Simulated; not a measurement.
# NaTbC: a trial structure relaxed, part 2 of 2

Where does this trial cell of NaTbC go when cell and atoms are let free?

DFT PBE, scalar-relativistic, plane waves, PAW; 4f electrons in the core of a trivalent norm-conserving potential.

## Step 4: Second relaxation, mesh chosen anew

File input.yaml:

```yaml
crystal:
  lattice:
    - [3.9987045827, 2.8e-09, 0.0]
    - [-1.9993522938, 3.4629797495, 0.0]
    - [0.0, 0.0, 5.3760253037]
  atoms:
    - { symbol: Na, position: [0.0, 0.0, 0.0] }
    - { symbol: Tb, position: [0.3333333333, 0.6666666667, 0.5] }
    - { symbol: C, position: [0.6666666667, 0.3333333333, 0.5] }
basis:
  ecutwfc: 690
kpoints:
  mp_grid: { grid: [12, 12, 10] }
hamiltonian:
  xc: pbe
  pseudopotentials:
    kind: paw
    paw: { Tb: "pseudopotentials/pbe/nc/lanthanide_3plus/Tb.nc.paw" }
scf:
  occupations: { method: gaussian, width: 0.1 }
output:
  forces: true
  stress: true
  eigenvalues: true
relax:
  adjacent_minimum: "off"
  f_tol: 0.01
  max_steps: 80
  cell: { stress_tol: 0.05 }
```

On the command line:

```
$ dft run input.yaml --threads 1 --pin off --max-ram 2560MiB --backend cpu --events-out ev --progress --plain --runs-dir out
```

What it wrote:

```text
Warning: RAYON_NUM_THREADS=1 ignored (pool sized by the plan → 1); use --threads N
Tb: read from a norm-conserving record beside PAW files; such a site has no one-centre terms, and under a hybrid no exact exchange with its core (scaled_semilocal), whatever hamiltonian.pseudopotentials.frozen_core_exchange says
Engine: dft, aarch64-unknown-linux-gnu
Pseudopotentials: kind: paw
Pseudopotential: Na, paw, valence charge 9, recommended cutoff 420 eV (normal), Na.paw
Pseudopotential: Tb, nc, valence charge 11, recommended cutoff 680.284656 eV (normal), <dir>
Pseudopotential: C, paw, valence charge 4, recommended cutoff 420 eV (normal), C.paw
Functional definition: PBE
  parameter kappa = 0.804
  parameter beta = 0.06672455060314922
  exchange = pbe_x(kappa = kappa, mu = beta*pi^2/3)
  correlation = pbe_c(beta = beta)
Crystal: 3 atoms, lattice volume = 74.444 Å³
Basis set: ecut = 690 eV, 3113 PW (Γ), exchange–correlation on 72×72×96 points (8 copies of the dense FFT grid, shifted against one another)
Bands: 16, of which v1, the nominal top of the filled ones, is band 12 counted from 1 (11 counted from 0)
Symmetry: 12 space group operations
Space group: P-6m2 (ITA 187), of the structure as read, at distance tolerance 4.2e-5 Å
k-points: 114 of 1440 (time reversal used)
Non-local potential: Na, projectors of the file, l = 0: 3, l = 1: 2, l = 2: 1
Non-local potential: Tb, projectors of the file, l = 0: 2, l = 1: 2, l = 2: 2, l = 3: 1
Non-local potential: C, projectors of the file, l = 0: 2, l = 1: 2, l = 2: 1
PAW form: soft (Blöchl's): semilocal exchange-correlation on the pseudo side does not see the compensation charge
PAW one-centre angular grid: Na, 110 points (default); XC on 64 Gauss nodes
PAW one-centre angular grid: C, 110 points (default); XC on 64 Gauss nodes
Initial density: superposition of atomic densities (chi_scale 0.1, normalization cell, long waves kept (reshape's long-wave potential 0.08 eV rms))
Initial wavefunctions: pseudopotential atomic-orbital guess
Functional: x = pbe(κ = 0.804, μ = 0.2195149727645171), c = pbe(β = 0.06672455060314922)
SCF iter   1: F=—  HF=-2897.845538 eV  |F-HF|=—  |Δ(HF+E_count)|=         —  Δρ=7.60e-2  dr2=9.45e0  ethr=3.10e-3  ⟨swp⟩=5.4  Hψ=8789  notcnv=0
preconditioner: auto → Kerker (q_TF=auto, 2.259 Å⁻¹)  [metal: Δε(μ)=0.047 eV  Ē_g=6.677 eV  σ=0.100 eV  W_gap=0.26  n_scr=20 (ndim 8)  ℏωp=12.2 eV  f_vac=0.000  D(μ)=0.97/eV (n_scr^D=2)]
SCF iter   2: F=—  HF=-2896.290766 eV  |F-HF|=—  |Δ(HF+E_count)|=    1.55e0  Δρ=2.45e-2  dr2=4.69e-1  ethr=3.10e-3  ⟨swp⟩=3.3  Hψ=4515  notcnv=0
SCF iter   3: F=—  HF=-2896.218546 eV  |F-HF|=—  |Δ(HF+E_count)|=   7.22e-2  Δρ=1.33e-2  dr2=2.24e-1  ethr=1.96e-3  ⟨swp⟩=2.0  Hψ=2303  notcnv=0
SCF iter   4: F=—  HF=-2896.180753 eV  |F-HF|=—  |Δ(HF+E_count)|=   3.78e-2  Δρ=2.34e-3  dr2=2.98e-3  ethr=9.33e-4  ⟨swp⟩=2.6  Hψ=2787  notcnv=0
SCF iter   5: F=—  HF=-2896.180910 eV  |F-HF|=—  |Δ(HF+E_count)|=   1.56e-4  Δρ=1.03e-3  dr2=1.35e-3  ethr=1.24e-5  ⟨swp⟩=2.5  Hψ=3350  notcnv=0
SCF iter   6: F=—  HF=-2896.181056 eV  |F-HF|=—  |Δ(HF+E_count)|=   1.47e-4  Δρ=5.00e-4  dr2=4.41e-4  ethr=5.64e-6  ⟨swp⟩=1.2  Hψ=1844  notcnv=0
SCF iter   7: F=—  HF=-2896.181040 eV  |F-HF|=—  |Δ(HF+E_count)|=   1.65e-5  Δρ=1.40e-4  dr2=4.05e-5  ethr=1.84e-6  ⟨swp⟩=1.7  Hψ=1968  notcnv=0
SCF iter   8: F=—  HF=-2896.181052 eV  |F-HF|=—  |Δ(HF+E_count)|=   1.26e-5  Δρ=3.01e-5  dr2=1.08e-6  ethr=1.69e-7  ⟨swp⟩=2.0  Hψ=2236  notcnv=0
SCF iter   9: F=—  HF=-2896.181052 eV  |F-HF|=—  |Δ(HF+E_count)|=   1.61e-7  Δρ=6.50e-6  dr2=1.14e-7  ethr=4.49e-9  ⟨swp⟩=2.4  Hψ=2597  notcnv=0
SCF iter  10: F=-2896.181052 eV  HF=-2896.181052 eV  |F-HF|=5.22e-9  |Δ(HF+E_count)|=   1.62e-8  Δρ=1.59e-6  dr2=8.04e-9  ethr=4.17e-10  ⟨swp⟩=4.8  Hψ=6721  notcnv=0
SCF 1 converged in 10 iterations: F = -2896.181052 eV  dr2 = 8.04e-9
relax step   1: F+E_penalty+E_count = -2896.18105200 eV  Δ(F+E_penalty+E_count) = +0.000e0 eV  max|allowed force component| = 3.732e-16 eV/Å  Δτ_max = 0.0000 Å  P = -0.061 GPa  Ω = 74.444 Å³  (10 SCF iters, dr2 threshold 1.00e-7 eV, accepted)
Crystal: 3 atoms, lattice volume = 74.430 Å³
Initial density: handed on by an earlier stage of this run
Initial wavefunctions: those handed on with the density
iter 1 solved again at ethr=2.09e-7 eV; its pass at ethr=3.10e-3 eV (dr2=5.01e-5 eV) is discarded
SCF iter   1: F=—  HF=-2896.181244 eV  |F-HF|=—  |Δ(HF+E_count)|=         —  Δρ=2.10e-4  dr2=4.25e-5  ethr=2.09e-7  ⟨swp⟩=3.0  Hψ=12877  notcnv=0
preconditioner: auto → Kerker (q_TF=auto, 2.259 Å⁻¹)  [metal: Δε(μ)=0.025 eV  Ē_g=5.604 eV  σ=0.100 eV  W_gap=0.14  n_scr=20 (ndim 8)  ℏωp=12.2 eV  f_vac=0.000  D(μ)=2.99/eV (n_scr^D=22)]
SCF iter   2: F=—  HF=-2896.181260 eV  |F-HF|=—  |Δ(HF+E_count)|=   1.53e-5  Δρ=8.02e-5  dr2=1.13e-5  ethr=1.77e-7  ⟨swp⟩=2.0  Hψ=2283  notcnv=0
SCF iter   3: F=—  HF=-2896.181259 eV  |F-HF|=—  |Δ(HF+E_count)|=   2.98e-7  Δρ=5.48e-5  dr2=5.29e-6  ethr=4.71e-8  ⟨swp⟩=1.9  Hψ=1936  notcnv=0
SCF iter   4: F=—  HF=-2896.181259 eV  |F-HF|=—  |Δ(HF+E_count)|=   5.15e-7  Δρ=1.46e-5  dr2=1.86e-7  ethr=2.21e-8  ⟨swp⟩=2.0  Hψ=2146  notcnv=0
SCF iter   5: F=-2896.181259 eV  HF=-2896.181259 eV  |F-HF|=4.85e-9  |Δ(HF+E_count)|=   3.05e-8  Δρ=4.50e-6  dr2=1.59e-8  ethr=2.65e-10  ⟨swp⟩=5.8  Hψ=7968  notcnv=0
SCF 2 converged in 5 iterations: F = -2896.181259 eV  dr2 = 1.59e-8
relax step   2: F+E_penalty+E_count = -2896.18125871 eV  Δ(F+E_penalty+E_count) = -2.067e-4 eV  max|allowed force component| = 5.073e-16 eV/Å  Δτ_max = 0.0000 Å  P = +0.049 GPa  Ω = 74.430 Å³  energy of the carried Pulay correction = +1.012e-6 eV  (5 SCF iters, dr2 threshold 6.36e-8 eV, accepted)
Crystal: 3 atoms, lattice volume = 74.677 Å³
iter 1 solved again at ethr=1.00e-6 eV; its pass at ethr=3.10e-3 eV (dr2=2.40e-4 eV) is discarded
SCF iter   1: F=—  HF=-2896.181384 eV  |F-HF|=—  |Δ(HF+E_count)|=         —  Δρ=2.57e-4  dr2=1.79e-4  ethr=1.00e-6  ⟨swp⟩=3.0  Hψ=12747  notcnv=0
preconditioner: auto → Kerker (q_TF=auto, 2.258 Å⁻¹)  [metal: Δε(μ)=0.006 eV  Ē_g=5.594 eV  σ=0.100 eV  W_gap=0.04  n_scr=20 (ndim 8)  ℏωp=12.2 eV  f_vac=0.000  D(μ)=2.95/eV (n_scr^D=22)]
SCF iter   2: F=—  HF=-2896.181367 eV  |F-HF|=—  |Δ(HF+E_count)|=   1.73e-5  Δρ=1.31e-4  dr2=3.74e-5  ethr=7.48e-7  ⟨swp⟩=1.6  Hψ=1920  notcnv=0
SCF iter   3: F=—  HF=-2896.181383 eV  |F-HF|=—  |Δ(HF+E_count)|=   1.59e-5  Δρ=7.53e-5  dr2=2.12e-5  ethr=1.56e-7  ⟨swp⟩=1.6  Hψ=2003  notcnv=0
SCF iter   4: F=—  HF=-2896.181380 eV  |F-HF|=—  |Δ(HF+E_count)|=   3.03e-6  Δρ=2.24e-5  dr2=4.60e-7  ethr=8.84e-8  ⟨swp⟩=2.0  Hψ=2189  notcnv=0
SCF iter   5: F=—  HF=-2896.181380 eV  |F-HF|=—  |Δ(HF+E_count)|=   3.63e-8  Δρ=6.05e-6  dr2=3.24e-8  ethr=1.35e-10  ⟨swp⟩=5.0  Hψ=8420  notcnv=0
SCF iter   6: F=-2896.181380 eV  HF=-2896.181380 eV  |F-HF|=3.30e-10  |Δ(HF+E_count)|=   6.77e-9  Δρ=2.60e-6  dr2=6.09e-9  ethr=1.35e-10  ⟨swp⟩=4.0  Hψ=6445  notcnv=0
SCF 3 converged in 6 iterations: F = -2896.181380 eV  dr2 = 6.09e-9
relax step   3: F+E_penalty+E_count = -2896.18138006 eV  Δ(F+E_penalty+E_count) = -1.213e-4 eV  max|allowed force component| = 4.148e-16 eV/Å  Δτ_max = 0.0000 Å  P = +0.035 GPa  Ω = 74.677 Å³  energy of the carried Pulay correction = -6.430e-6 eV  (6 SCF iters, dr2 threshold 3.23e-8 eV, accepted)
Initial wavefunctions: pseudopotential atomic-orbital guess (no wavefunctions were taken with the density)
iter 1 solved again at ethr=1.05e-7 eV; its pass at ethr=3.10e-3 eV (dr2=2.53e-5 eV) is discarded
SCF iter   1: F=—  HF=-2896.181367 eV  |F-HF|=—  |Δ(HF+E_count)|=         —  Δρ=5.35e-6  dr2=7.38e-9  ethr=1.05e-7  ⟨swp⟩=5.1  Hψ=14785  notcnv=0
eigensolver tolerance schedule: the retry pair's looser diagonalisation over-reported the residual by 3422.77 of it (diagonalisation noise at 0.13 of the residual, at the tolerance the schedule requests for it); recorded, not acted on — ethr = c·dr2/N_el stays at c = 1.0e-1
preconditioner: auto → Kerker (q_TF=auto, 2.258 Å⁻¹)  [metal: Δε(μ)=0.017 eV  Ē_g=5.598 eV  σ=0.100 eV  W_gap=0.10  n_scr=20 (ndim 8)  ℏωp=12.2 eV  f_vac=0.000  D(μ)=2.96/eV (n_scr^D=22)]
SCF iter   2: F=—  HF=-2896.181388 eV  |F-HF|=—  |Δ(HF+E_count)|=   2.08e-5  Δρ=2.79e-6  dr2=2.47e-9  ethr=3.08e-11  ⟨swp⟩=3.4  Hψ=4087  notcnv=0
SCF iter   3: F=—  HF=-2896.181388 eV  |F-HF|=—  |Δ(HF+E_count)|=   4.58e-8  Δρ=1.12e-6  dr2=1.56e-9  ethr=1.03e-11  ⟨swp⟩=2.0  Hψ=2134  notcnv=0
SCF iter   4: F=—  HF=-2896.181388 eV  |F-HF|=—  |Δ(HF+E_count)|=   1.81e-9  Δρ=5.16e-7  dr2=1.03e-10  ethr=6.49e-12  ⟨swp⟩=2.0  Hψ=2205  notcnv=0
SCF iter   5: F=-2896.181388 eV  HF=-2896.181388 eV  |F-HF|=3.46e-10  |Δ(HF+E_count)|=  6.39e-10  Δρ=2.59e-7  dr2=2.08e-11  ethr=1.00e-12  ⟨swp⟩=7.3  Hψ=9796  notcnv=0
SCF 4 converged in 5 iterations: F = -2896.181388 eV  dr2 = 2.08e-11
relax step   4: F+E_penalty+E_count = -2896.18138800 eV  Δ(F+E_penalty+E_count) = -7.947e-6 eV  max|allowed force component| = 3.392e-16 eV/Å  Δτ_max = 0.0000 Å  P = +0.035 GPa  Ω = 74.677 Å³  stress off target by 3.65e-2 GPa  SCF on the basis re-selected at this cell (its energy is not comparable with the rows above)  (5 SCF iters)
basis re-selected at this cell: Δ(F+E_penalty+E_count) = -7.947e-6 eV, ΔP = +0.000 GPa vs the last step (what re-selecting the basis moved, of the pressure what is left beyond the Pulay correction that the steps carried, after the strain that the cell walked since its last selection, with what the two solves' SCF thresholds leave and, on support functions, any second-order correction that the steps lacked; it is no measure of the basis error at this ecutwfc). This SCF's stress stands 3.65e-2 GPa from its target on what of the cell is left free (relax.cell.stress_tol is 5.00e-2 GPa) and its largest allowed force component is 3.39e-16 eV/Å (relax.f_tol is 1.00e-2 eV/Å): within both
SCF converged after 5 iterations
Free energy (F): -2896.181388 eV
Harris-Foulkes:  -2896.181388 eV  (|F-HF|=3.46e-10)
Internal energy: -2896.166564 eV  (E = F + TS)
E sigma→0 (E₀):  -2896.173976 eV
Entropy (-TS):   -0.014824 eV (-4.941 meV/atom)
Fermi energy:    5.711517 eV
--- Per-component energies (eV) ---
  E_band       = -362.685753
  E_kinetic    = 485.863676
  E_local      = -2126.293452  (includes V_loc(G=0)·N_el)
  E_nonlocal   = 174.490960
  E_hartree    = 726.915177
  E_xc         = -379.166765
  E_vxc        = -305.279902  (∫ρ·V_xc dr)
  E_paw        = -361.405892  (= ΣΔE_a)
  E_vpaw       = -45.297396  (= ΣTr[D̂ρ^β])
  E_aug_tail   = 0.000003  (compensation charges beyond the density's cutoff)
  E_ewald      = -1416.570271
  E_smearing   = -0.014824  (= −TS)
  E_closure    = -0.000000  (closes the sum)
  Σ components = -2896.181388   (vs F -2896.181388, Δ=0.00e0)
--- Forces (eV/Å), atoms counted from 1 ---
  atom   1  Na     0.00000000     0.00000000    -0.00000000
  atom   2  Tb     0.00000000     0.00000000    -0.00000000
  atom   3  C     -0.00000000    -0.00000000     0.00000000
  max |Σ_I F_I| component: 9.25e-17 eV/Å
--- Stress (GPa, compression-positive) ---
        0.034911       0.000000       0.000000
        0.000000       0.034911       0.000000
        0.000000       0.000000       0.036497
  P = ⅓ Tr σ = 0.0354 GPa (0.354 kbar)
--- Band table (eV; the first three rows and the last of 114) ---
  k-point 0: bands = ["-47.1555", "-39.1887", "-19.0743", "-19.0736", "-19.0736", "-16.2890", "-15.8159", "-15.8159", "-3.3631", "3.7427", "3.9702", "3.9702", "4.9817", "9.6882", "9.6882", "9.9988"]
  k-point 1: bands = ["-47.1555", "-39.1887", "-19.0741", "-19.0736", "-19.0736", "-16.2898", "-15.8159", "-15.8159", "-3.3578", "3.6712", "3.9710", "3.9710", "5.1184", "9.6595", "9.6595", "9.9996"]
  k-point 2: bands = ["-47.1555", "-39.1887", "-19.0736", "-19.0735", "-19.0735", "-16.2919", "-15.8159", "-15.8159", "-3.3439", "3.5215", "3.9732", "3.9732", "5.4663", "9.5876", "9.5876", "9.8597"]
  k-point 113: bands = ["-47.1550", "-39.1755", "-19.0844", "-19.0829", "-19.0713", "-16.2588", "-16.0863", "-15.9909", "-2.0410", "4.0108", "4.5178", "5.6176", "6.4248", "7.7098", "7.9106", "8.2718"]
--- Relaxed structure (3 steps of the walk, 3 accepted, 1 SCFs on fresh bases) ---
  F+E_penalty+E_count = -2896.18138800 eV   max|allowed force component| = 3.392e-16 eV/Å   (the final SCF, on the basis selected at the relaxed cell)
  cell:  # Å, volume = 74.6768 Å³
    - [3.992697572269973, 2.810280131527786e-9, 2.418300126096516e-28]
    - [-1.9963487885687605, 3.4577775258091115, 2.975487095680863e-19]
    - [-3.2816858227528156e-34, 4.619228258460831e-19, 5.409065164826808]
  atoms:
    - { symbol: Na, position: [-1.809240366028035e-33, -3.361606879001246e-33, -5.095028781701557e-34] }
    - { symbol: Tb, position: [0.3333333333333334, 0.6666666666666667, 0.5000000000000001] }
    - { symbol: C, position: [0.6666666666666667, 0.33333333333333337, 0.5000000000000001] }
```

Wall time 2 min (1 thread of Arm Neoverse V1, shared host); peak memory 0.53 GiB.

Step by step:

| step | E - E(step 1) (eV/cell) | largest force component (eV/Å) | pressure (GPa) | volume (Å³) |
| --- | --- | --- | --- | --- |
| 1 | 0.0000 | 0.0000 | -0.06 | 74.44 |
| 2 | -0.0002 | 0.0000 | 0.05 | 74.43 |
| 3 | -0.0003 | 0.0000 | 0.04 | 74.68 |
| 4 | -0.0003 | 0.0000 | 0.04 | 74.68 |

Step 1 is the start. Step 4 repeats the geometry before it on a plane-wave basis chosen anew for that cell, so its energy need not be comparable with the rows above.

|  | before | after | change |
| --- | --- | --- | --- |
| a (Å) | 3.999 | 3.993 | -0.2 % |
| b (Å) | 3.999 | 3.993 | -0.2 % |
| c (Å) | 5.376 | 5.409 | +0.6 % |
| volume (Å³/atom) | 24.81 | 24.89 | +0.3 % |
| shortest distance (Å) | 2.309 | 2.305 | -0.2 % |
| space group (0.01 Å) | P-6m2 | P-6m2 | same |

Forces and stress were held to the start's 12 operations: a distortion of lower symmetry was not tested.

## Step 5: Changed: n_extra_bands 16, ecutwfc left out

File input.yaml:

```yaml
crystal:
  lattice:
    - [3.9926975723, 2.8e-09, 0.0]
    - [-1.9963487886, 3.4577775258, 0.0]
    - [0.0, 0.0, 5.4090651648]
  atoms:
    - { symbol: Na, position: [0.0, 0.0, 0.0] }
    - { symbol: Tb, position: [0.3333333333, 0.6666666667, 0.5] }
    - { symbol: C, position: [0.6666666667, 0.3333333333, 0.5] }
kpoints:
  mp_grid: { grid: [12, 12, 10] }
hamiltonian:
  xc: pbe
  pseudopotentials:
    kind: paw
    paw: { Tb: "pseudopotentials/pbe/nc/lanthanide_3plus/Tb.nc.paw" }
scf:
  occupations: { method: gaussian, width: 0.1 }
  n_extra_bands: 16
output:
  forces: true
  eigenvalues: true
  stress: true
```

On the command line:

```
$ dft run input.yaml --threads 1 --pin off --max-ram 2560MiB --backend cpu --events-out ev --progress --plain --runs-dir out
```

What it wrote, shortened:

```text
Warning: RAYON_NUM_THREADS=1 ignored (pool sized by the plan → 1); use --threads N
Tb: read from a norm-conserving record beside PAW files; such a site has no one-centre terms, and under a hybrid no exact exchange with its core (scaled_semilocal), whatever hamiltonian.pseudopotentials.frozen_core_exchange says
scf.n_extra_bands = 16 over 12 filled bands (N_el = 24.0): the run solves 28 bands
[...]
Pseudopotentials: kind: paw
[...]
Fermi energy:    5.711477 eV
[...]
--- Forces (eV/Å), atoms counted from 1 ---
  atom   1  Na     0.00000000    -0.00000000     0.00000000
  atom   2  Tb    -0.00000000    -0.00000000     0.00000000
  atom   3  C      0.00000000     0.00000000     0.00000000
[...]
--- Stress (GPa, compression-positive) ---
        0.034767       0.000000       0.000000
       -0.000000       0.034767       0.000000
        0.000000       0.000000       0.036263
  P = ⅓ Tr σ = 0.0353 GPa (0.353 kbar)
--- Band table (eV; the first three rows and the last of 114) ---
[...]
```

Run time: 42 s. Hardware: 1 thread of Arm Neoverse V1, shared host; peak memory 0.62 GiB.

```
    run     ending  energy change  pressure (GPa)  gap (eV)  force (eV/Å)  cycles   time
 step 4  converged              0             0.0      0.00          0.00       -  2 min
variant  converged   0.0 meV/atom             0.0      0.00          0.00       9   42 s
```

Changing the band count and cutoff leaves the energy as it was (0.0 meV/atom).

## Step 6: Summary of results

This closing draws on all 2 parts. Changes of volume or cell count from the first structure of part 1.

| quantity | value |
| --- | --- |
| symmetry at the end (tolerance 0.05 Å) | space group P-6m2 (No. 187) |
| conventional cell | a = 3.993 Å, b = 3.993 Å, c = 5.409 Å, α = 90.00°, β = 90.00°, γ = 120.00° |
| volume | 24.89 Å³/atom |
| energy over the elements | +0.55 eV/atom |
| gap on the mesh | none (metal) |

In words: The space group P-6m2 (No. 187) is kept, and the volume per atom grows by 27.1 % from the first guess. The formation energy is positive, so the separate elements lie lower. No finished test with a distortion of lower symmetry is shown, so the end may be a saddle point. The runs treat Tb without spin-orbit coupling. The lanthanide's 4f electrons sit in the core of its potential, so it is trivalent by construction and shows no f bands or moments.
